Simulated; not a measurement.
**HgTe: response to strain**

HgTe is deformed so: equal xy, yz and zx engineering shear strains of +1 %. What stress and forces result, by LAPW, PAW and all-electron datasets made for the crystal?

Computed with an electronic-structure code (DFT PBE, scalar-relativistic, unless a step's input says otherwise).

## 1. Starting point

It takes space group F-43m (No. 216, cubic). The conventional cell has a = 6.447 Å, b = 6.447 Å, c = 6.447 Å, α = 90.00°, β = 90.00°, γ = 90.00°. Hg (site symmetry -43m) has 4 Te at 2.79 Å as nearest neighbours. Te (site symmetry -43m) has 4 Hg at 2.79 Å as nearest neighbours.

As a file:

```
Hg Te
1.0
     0.00000    3.22350    3.22350
     3.22350    0.00000    3.22350
     3.22350    3.22350    0.00000
Hg Te
1 1
Direct
  0.00000 0.00000 0.00000
  0.75000 0.75000 0.75000
```

Atoms are numbered in the order of the input: Hg1, Te2.

## 2. The deformed structure

Space group F-43m before, R3m after.

## 3. LAPW, all electrons

input.yaml

```yaml
crystal:
  lattice:
    - [0.032235, 3.2396175, 3.2396175]
    - [3.2396175, 0.032235, 3.2396175]
    - [3.2396175, 3.2396175, 0.032235]
  atoms:
    - { symbol: Hg, position: [0.0, 0.0, 0.0] }
    - { symbol: Te, position: [0.75, 0.75, 0.75] }
kpoints:
  mp_grid: { grid: [11, 11, 11] }
  band_path:
    path:
      - [0.0, 0.0, 0.0]
      - [-0.5, -0.5, -0.5]
      - [-0.5, -0.247543133, -0.752456867]
      - [-0.247543133, 0.247543133, -0.5]
      - [0.0, 0.0, -0.5]
      - [0.0, 0.0, 0.0]
      - [0.0, 0.3737715665, -0.3737715665]
      - [-0.3737715665, 0.0, -0.6262284335]
      - [-0.5, 0.0, -0.5]
    npoints: 5
scf:
  occupations: { method: fermi_dirac, width: 0.03 }
hamiltonian:
  xc: pbe
  pseudopotentials: { kind: all_electron, lapw: { basis_error: 0.0005 } }
output:
  forces: true
  stress: true
  eigenvalues: true
```

Launch:

```sh
$ dft run input.yaml --threads 1 --pin off --max-ram 3072MiB --backend cpu --events-out ev --progress --plain --runs-dir out
```

Standard output:

```text
LAPW: plane waves up to 8.609 Å⁻¹, error target 5.0e-4 eV per atom; small_component_spin mean_spin; Te in spheres of 1.374 Å, 24 of its electrons in bands, Dirac shells []; Hg in spheres of 1.408 Å, 44 of its electrons in bands, Dirac shells []
Engine: dft
Pseudopotentials: kind: all_electron
Pseudopotential: Hg, LAPW, valence charge 44, Koelling and Harmon's equation, gaussian nucleus
Pseudopotential: Te, LAPW, valence charge 24, Koelling and Harmon's equation, gaussian nucleus
Functional definition: PBE
  parameter kappa = 0.804
  parameter beta = 0.06672455060314922
  exchange = pbe_x(kappa = kappa, mu = beta*pi^2/3)
  correlation = pbe_c(beta = beta)
Crystal: 2 atoms, lattice volume = 66.985 Å³
Basis set: ecut = 282.3649691882118 eV, 725 PW (Γ), FFT grids on a1−a3, a2−a3, a3, exchange–correlation at level 2
Bands: 41, of which v1, the nominal top of the filled ones, is band 34 counted from 1 (33 counted from 0)
Symmetry: 6 space group operations
Space group: R3m (ITA 160), of the structure as read, at distance tolerance 4.1e-5 Å
k-points: 146 of 1331 (time reversal used)
Non-local potential: Hg, projectors of the file, none
Non-local potential: Te, projectors of the file, none
Initial density: superposition of atomic densities (chi_scale 0.1, normalization cell, long waves kept (reshape's long-wave potential 0.00 eV rms))
Initial wavefunctions: plane waves of lowest kinetic energy (no species holds an atomic orbital)
Functional: x = pbe(κ = 0.804, μ = 0.2195149727645171), c = pbe(β = 0.06672455060314922)
iter 1 solved again at ethr=6.24e-4 eV; its pass at ethr=1.00e-1 eV (dr2=4.24e-1 eV) is discarded
SCF iter   1: F=—  HF=-718714.692839 eV  |F-HF|=—  |Δ(HF+E_count)|=         —  Δρ=1.87e-2  dr2=4.25e-1  ethr=6.24e-4  ⟨swp⟩=2.6  Hψ=37286  notcnv=0
preconditioner: auto → none  [insulator: Δε(μ)=0.543 eV  Ē_g=12.291 eV  σ=0.030 eV  W_gap=0.69  n_scr=14 (ndim 8)  ℏωp=19.2 eV  f_vac=0.322  D(μ)=0.04/eV (n_scr^D=0)  ε∞_Penn≈3.5]
iter 2 solved again at ethr=4.27e-5 eV; its pass at ethr=6.24e-4 eV (dr2=2.90e-2 eV) is discarded
SCF iter   2: F=—  HF=-718714.514756 eV  |F-HF|=—  |Δ(HF+E_count)|=   1.78e-1  Δρ=6.05e-3  dr2=2.91e-2  ethr=4.27e-5  ⟨swp⟩=2.0  Hψ=31191  notcnv=0
SCF iter   3: F=—  HF=-718714.479725 eV  |F-HF|=—  |Δ(HF+E_count)|=   3.50e-2  Δρ=3.68e-3  dr2=7.23e-3  ethr=4.27e-5  ⟨swp⟩=2.0  Hψ=18396  notcnv=0
SCF iter   4: F=—  HF=-718714.480058 eV  |F-HF|=—  |Δ(HF+E_count)|=         —  Δρ=9.24e-4  dr2=4.47e-4  ethr=1.06e-5  ⟨swp⟩=2.0  Hψ=17639  notcnv=0
the basis was enlarged: its passes take 185.4 KiB over the memory plan, 1 of 1 planned eigensolver slots
SCF iter   5: F=—  HF=-718714.480125 eV  |F-HF|=—  |Δ(HF+E_count)|=   6.70e-5  Δρ=1.31e-4  dr2=7.45e-6  ethr=6.57e-7  ⟨swp⟩=2.4  Hψ=17512  notcnv=0
SCF iter   6: F=—  HF=-718714.480136 eV  |F-HF|=—  |Δ(HF+E_count)|=   1.09e-5  Δρ=2.66e-5  dr2=4.46e-7  ethr=1.10e-8  ⟨swp⟩=3.0  Hψ=17818  notcnv=0
SCF iter   7: F=-718714.480137 eV  HF=-718714.480137 eV  |F-HF|=8.16e-8  |Δ(HF+E_count)|=   9.59e-7  Δρ=7.18e-6  dr2=2.82e-8  ethr=6.55e-10  ⟨swp⟩=3.0  Hψ=18278  notcnv=0
SCF 1 converged in 7 iterations: F = -718714.480137 eV  dr2 = 2.82e-8
NSCF: frozen V_eff on 41 k-points
SCF converged after 7 iterations
Free energy (F): -718714.480137 eV
Harris-Foulkes:  -718714.480137 eV  (|F-HF|=8.16e-8)
Internal energy: -718714.480004 eV  (E = F + TS)
E sigma→0 (E₀):  -718714.480071 eV
Entropy (-TS):   -0.000133 eV (-0.067 meV/atom)
Fermi energy:    11.023926 eV
--- Per-component energies (eV) ---
  E_band       = -6067.727277
  E_kinetic    = 805989.411404
  E_xc         = -14927.587668
  E_electrostatic = -1509776.303740  (all electrons and nuclei)
  E_smearing   = -0.000133  (= −TS)
  E_closure    = 0.000000  (closes the sum)
  E_atoms      = -718710.908198  (free atoms, spherical and without spin; not in F)
  Σ components = -718714.480137   (vs F -718714.480137, Δ=0.00e0)
  Basis errors (estimates in eV, not in F): energy 2.2e-4 per atom: plane waves 2.0e-4 (1.2e-4 summed), levels above the bands 4.1e-139, relativity 2.2e-8, radial functions 1.9e-5, core shells 1.4e-8; eigenvalues (radial functions only) 5.2e-7; not estimated: angular momenta, meshes, grids; target (lapw.basis_error) 5.0e-4; muffin-tin radii Te 1.374 Å, Hg 1.408 Å
--- Forces (eV/Å), atoms counted from 1 ---
  atom   1  Hg    -0.06328601    -0.06328601    -0.06328601
  atom   2  Te     0.06328538     0.06328538     0.06328538
  max |Σ_I F_I| component: 6.32e-7 eV/Å
--- Stress (GPa, compression-positive) ---
        4.091502      -0.426620      -0.426620
       -0.426620       4.091502      -0.426620
       -0.426620      -0.426620       4.091502
  P = ⅓ Tr σ = 4.0915 GPa (40.915 kbar)
--- Band table (eV; the first three rows and the last of 146) ---
  k-point 0: bands = ["-334.2085", "-334.2085", "-334.2075", "-334.2057", "-334.2057", "-148.3982", "-103.9593", "-98.4375", "-98.4375", "-98.4366", "-81.9068", "-81.9068", "-81.9068", "-81.9061", "-81.9061", "-81.9046", "-81.9041", "-52.4137", "-52.4137", "-52.4099", "-25.7744", "-25.7744", "-25.7720", "-25.7652", "-25.7652", "-1.0580", "3.5809", "3.5809", "3.6030", "4.1281", "4.1281", "10.2793", "10.9588", "11.0017", "11.0017", "15.1115", "15.2748", "15.2748", "17.4578", "20.7022", "20.7022"]
  k-point 1: bands = ["-334.2085", "-334.2085", "-334.2075", "-334.2057", "-334.2057", "-148.3982", "-103.9593", "-98.4375", "-98.4375", "-98.4366", "-81.9068", "-81.9068", "-81.9068", "-81.9061", "-81.9061", "-81.9046", "-81.9041", "-52.4137", "-52.4137", "-52.4099", "-25.7745", "-25.7744", "-25.7720", "-25.7651", "-25.7651", "-1.0152", "3.5934", "3.5945", "3.6156", "4.1266", "4.1267", "9.5501", "10.8578", "10.9004", "11.4872", "15.1433", "15.2708", "15.4081", "18.0424", "19.9520", "20.0147"]
  k-point 2: bands = ["-334.2085", "-334.2085", "-334.2075", "-334.2057", "-334.2057", "-148.3982", "-103.9593", "-98.4375", "-98.4375", "-98.4366", "-81.9068", "-81.9068", "-81.9068", "-81.9061", "-81.9061", "-81.9046", "-81.9041", "-52.4138", "-52.4137", "-52.4099", "-25.7745", "-25.7744", "-25.7720", "-25.7651", "-25.7651", "-0.8974", "3.6256", "3.6388", "3.6576", "4.1244", "4.1249", "8.4515", "10.6160", "10.6520", "11.8274", "15.3631", "15.5755", "15.7087", "18.8185", "19.5054", "19.5963"]
  k-point 145: bands = ["-334.2085", "-334.2085", "-334.2075", "-334.2057", "-334.2057", "-148.3982", "-103.9593", "-98.4375", "-98.4375", "-98.4366", "-81.9068", "-81.9068", "-81.9068", "-81.9061", "-81.9061", "-81.9046", "-81.9041", "-52.4137", "-52.4137", "-52.4100", "-25.7743", "-25.7742", "-25.7724", "-25.7650", "-25.7650", "-0.4783", "3.7061", "3.7138", "4.1349", "4.1468", "4.4414", "5.5200", "9.5288", "9.9566", "12.2752", "15.8227", "16.2635", "17.8819", "19.0648", "20.7715", "20.8050"]
```

It took 2.7 min on 1 thread of Arm Neoverse V1, shared host; peak memory 0.77 GiB.

In short: pressure 4.09 GPa; no gap; largest force 0.110 eV/Å.

## 4. PAW with frozen cores

input.yaml

```yaml
crystal:
  lattice:
    - [0.032235, 3.2396175, 3.2396175]
    - [3.2396175, 0.032235, 3.2396175]
    - [3.2396175, 3.2396175, 0.032235]
  atoms:
    - { symbol: Hg, position: [0.0, 0.0, 0.0] }
    - { symbol: Te, position: [0.75, 0.75, 0.75] }
kpoints:
  mp_grid: { grid: [11, 11, 11] }
scf:
  occupations: { method: fermi_dirac, width: 0.03 }
hamiltonian:
  xc: pbe
  pseudopotentials: { kind: paw }
output:
  forces: true
  stress: true
  eigenvalues: true
  efg: { contact_densities: true }
```

Launch:

```sh
$ dft run input.yaml --threads 1 --pin off --max-ram 3072MiB --backend cpu --events-out ev --progress --plain --runs-dir out
```

Standard output:

```text
Te, Hg: output.efg is read without spin–orbit coupling, which moves field gradients at and beside such atoms by some per cent and up to a factor of two; PAW files take it under magnetization.noncollinear and magnetization.spin_orbit
[... 1 set-up line as earlier in the session ...]
Pseudopotentials: kind: paw
Pseudopotential: Hg, paw, valence charge 20, recommended cutoff 420 eV (normal)
Pseudopotential: Te, paw, valence charge 16, recommended cutoff 420 eV (normal)
[... 5 set-up lines as earlier in the session ...]
Crystal: 2 atoms, lattice volume = 66.985 Å³
Basis set: ecut = 420 eV, 1303 PW (Γ), exchange–correlation on 64×64×64 points (8 copies of the dense FFT grid, shifted against one another)
Bands: 22, of which v1, the nominal top of the filled ones, is band 18 counted from 1 (17 counted from 0)
[... 2 set-up lines as earlier in the session ...]
k-points: 146 of 1331 (time reversal used)
Non-local potential: Hg, projectors of the file, l = 0: 3, l = 1: 2, l = 2: 2, l = 3: 1
Non-local potential: Te, projectors of the file, l = 0: 2, l = 1: 2, l = 2: 2, l = 3: 2
PAW form: soft (Blöchl's): semilocal exchange-correlation on the pseudo side does not see the compensation charge
PAW one-centre angular grid: Hg, 590 points (default); XC on 64 Gauss nodes
PAW one-centre angular grid: Te, 590 points (default); XC on 64 Gauss nodes
Initial density: superposition of atomic densities (neutral atoms: chi_scale 0, normalization atom), corrected by the library's trained network
Initial wavefunctions: pseudopotential atomic-orbital guess
[... 1 set-up line as earlier in the session ...]
SCF iter   1: F=—  HF=-20793.671265 eV  |F-HF|=—  |Δ(HF+E_count)|=         —  Δρ=1.21e-3  dr2=2.11e-3  ethr=1.77e-3  ⟨swp⟩=6.1  Hψ=15352  notcnv=0
preconditioner: auto → none  [insulator: Δε(μ)=0.474 eV  Ē_g=10.657 eV  σ=0.030 eV  W_gap=0.68  n_scr=14 (ndim 8)  ℏωp=19.2 eV  f_vac=0.182  D(μ)=0.04/eV (n_scr^D=0)  ε∞_Penn≈4.3]
SCF iter   2: F=—  HF=-20793.671057 eV  |F-HF|=—  |Δ(HF+E_count)|=   2.08e-4  Δρ=5.38e-4  dr2=2.29e-4  ethr=5.86e-6  ⟨swp⟩=2.4  Hψ=6676  notcnv=0
SCF iter   3: F=—  HF=-20793.671142 eV  |F-HF|=—  |Δ(HF+E_count)|=   8.50e-5  Δρ=2.34e-4  dr2=3.44e-5  ethr=6.36e-7  ⟨swp⟩=2.1  Hψ=4519  notcnv=0
SCF iter   4: F=—  HF=-20793.671192 eV  |F-HF|=—  |Δ(HF+E_count)|=   4.93e-5  Δρ=9.23e-5  dr2=6.54e-6  ethr=9.56e-8  ⟨swp⟩=2.0  Hψ=4458  notcnv=0
SCF iter   5: F=—  HF=-20793.671207 eV  |F-HF|=—  |Δ(HF+E_count)|=   1.53e-5  Δρ=2.09e-5  dr2=2.70e-7  ethr=1.82e-8  ⟨swp⟩=2.0  Hψ=4527  notcnv=0
SCF iter   6: F=-20793.671208 eV  HF=-20793.671208 eV  |F-HF|=3.84e-8  |Δ(HF+E_count)|=   1.17e-6  Δρ=3.76e-6  dr2=9.85e-9  ethr=2.78e-10  ⟨swp⟩=7.0  Hψ=14518  notcnv=0
SCF 1 converged in 6 iterations: F = -20793.671208 eV  dr2 = 9.85e-9
SCF converged after 6 iterations
Free energy (F): -20793.671208 eV
Harris-Foulkes:  -20793.671208 eV  (|F-HF|=3.84e-8)
Internal energy: -20793.671075 eV  (E = F + TS)
E sigma→0 (E₀):  -20793.671141 eV
Entropy (-TS):   -0.000133 eV (-0.067 meV/atom)
Fermi energy:    8.904622 eV
--- Per-component energies (eV) ---
  E_band       = -767.794206
  E_kinetic    = 784.855777
  E_local      = -4786.905355  (includes V_loc(G=0)·N_el)
  E_nonlocal   = -237.960979
  E_hartree    = 2329.911942
  E_xc         = -345.004801
  E_vxc        = -366.854782  (∫ρ·V_xc dr)
  E_paw        = -14606.640429  (= ΣΔE_a)
  E_vpaw       = -820.755936  (= ΣTr[D̂ρ^β])
  E_aug_tail   = 0.000749  (compensation charges beyond the density's cutoff)
  E_ewald      = -3931.927979
  E_smearing   = -0.000133  (= −TS)
  E_closure    = -0.000000  (closes the sum)
  Σ components = -20793.671208   (vs F -20793.671208, Δ=0.00e0)
--- Forces (eV/Å), atoms counted from 1 ---
  atom   1  Hg    -0.06316472    -0.06316472    -0.06316472
  atom   2  Te     0.06317247     0.06317247     0.06317247
  max |Σ_I F_I| component: 7.75e-6 eV/Å
--- Stress (GPa, compression-positive) ---
        4.088919      -0.426329      -0.426329
       -0.426329       4.088919      -0.426329
       -0.426329      -0.426329       4.088919
  P = ⅓ Tr σ = 4.0889 GPa (40.889 kbar)
--- PAW observables at the nuclei: V_zz in 10²¹ V/m², potentials from the cell's mean, atoms counted from 1 ---
  atom   1  Hg V_zz =    +2.410096   η = 0.0000   by run symmetry: allowed
            electrostatic potential = -16788.765247 V   contact ρ = 14129286.765446 e/Å³
  atom   2  Te V_zz =    +0.307320   η = 0.0000   by run symmetry: allowed
            electrostatic potential = -8647.878051 V   contact ρ = 1468731.299210 e/Å³
--- Band table (eV; the first three rows and the last of 146) ---
  k-point 0: bands = ["-106.0685", "-54.5277", "-54.5277", "-54.5236", "-27.8940", "-27.8940", "-27.8915", "-27.8847", "-27.8847", "-3.1780", "1.4618", "1.4618", "1.4841", "2.0096", "2.0096", "8.1594", "8.8395", "8.8824", "8.8824", "12.9926", "13.1558", "13.1558"]
  k-point 1: bands = ["-106.0685", "-54.5277", "-54.5277", "-54.5236", "-27.8941", "-27.8940", "-27.8915", "-27.8847", "-27.8847", "-3.1353", "1.4743", "1.4754", "1.4966", "2.0080", "2.0082", "7.4305", "8.7385", "8.7811", "9.3675", "13.0243", "13.1518", "13.2890"]
  k-point 2: bands = ["-106.0685", "-54.5277", "-54.5277", "-54.5236", "-27.8941", "-27.8939", "-27.8914", "-27.8847", "-27.8847", "-3.0174", "1.5066", "1.5198", "1.5386", "2.0059", "2.0064", "6.3320", "8.4967", "8.5327", "9.7076", "13.2439", "13.4564", "13.5895"]
  k-point 145: bands = ["-106.0685", "-54.5277", "-54.5277", "-54.5237", "-27.8939", "-27.8938", "-27.8918", "-27.8846", "-27.8846", "-2.5982", "1.5871", "1.5948", "2.0164", "2.0283", "2.3228", "3.4000", "7.4095", "7.8372", "10.1556", "13.7038", "14.1444", "15.7615"]
```

Wall time 20 s (1 thread of Arm Neoverse V1, shared host); peak memory 0.54 GiB.

Read from it: pressure 4.09 GPa; no gap; largest force 0.109 eV/Å; Vzz Hg1 2.41 (η = 0.00), Te2 0.31 (η = 0.00) (10²¹ V/m²).

(Part 1 of 2 ends here.)
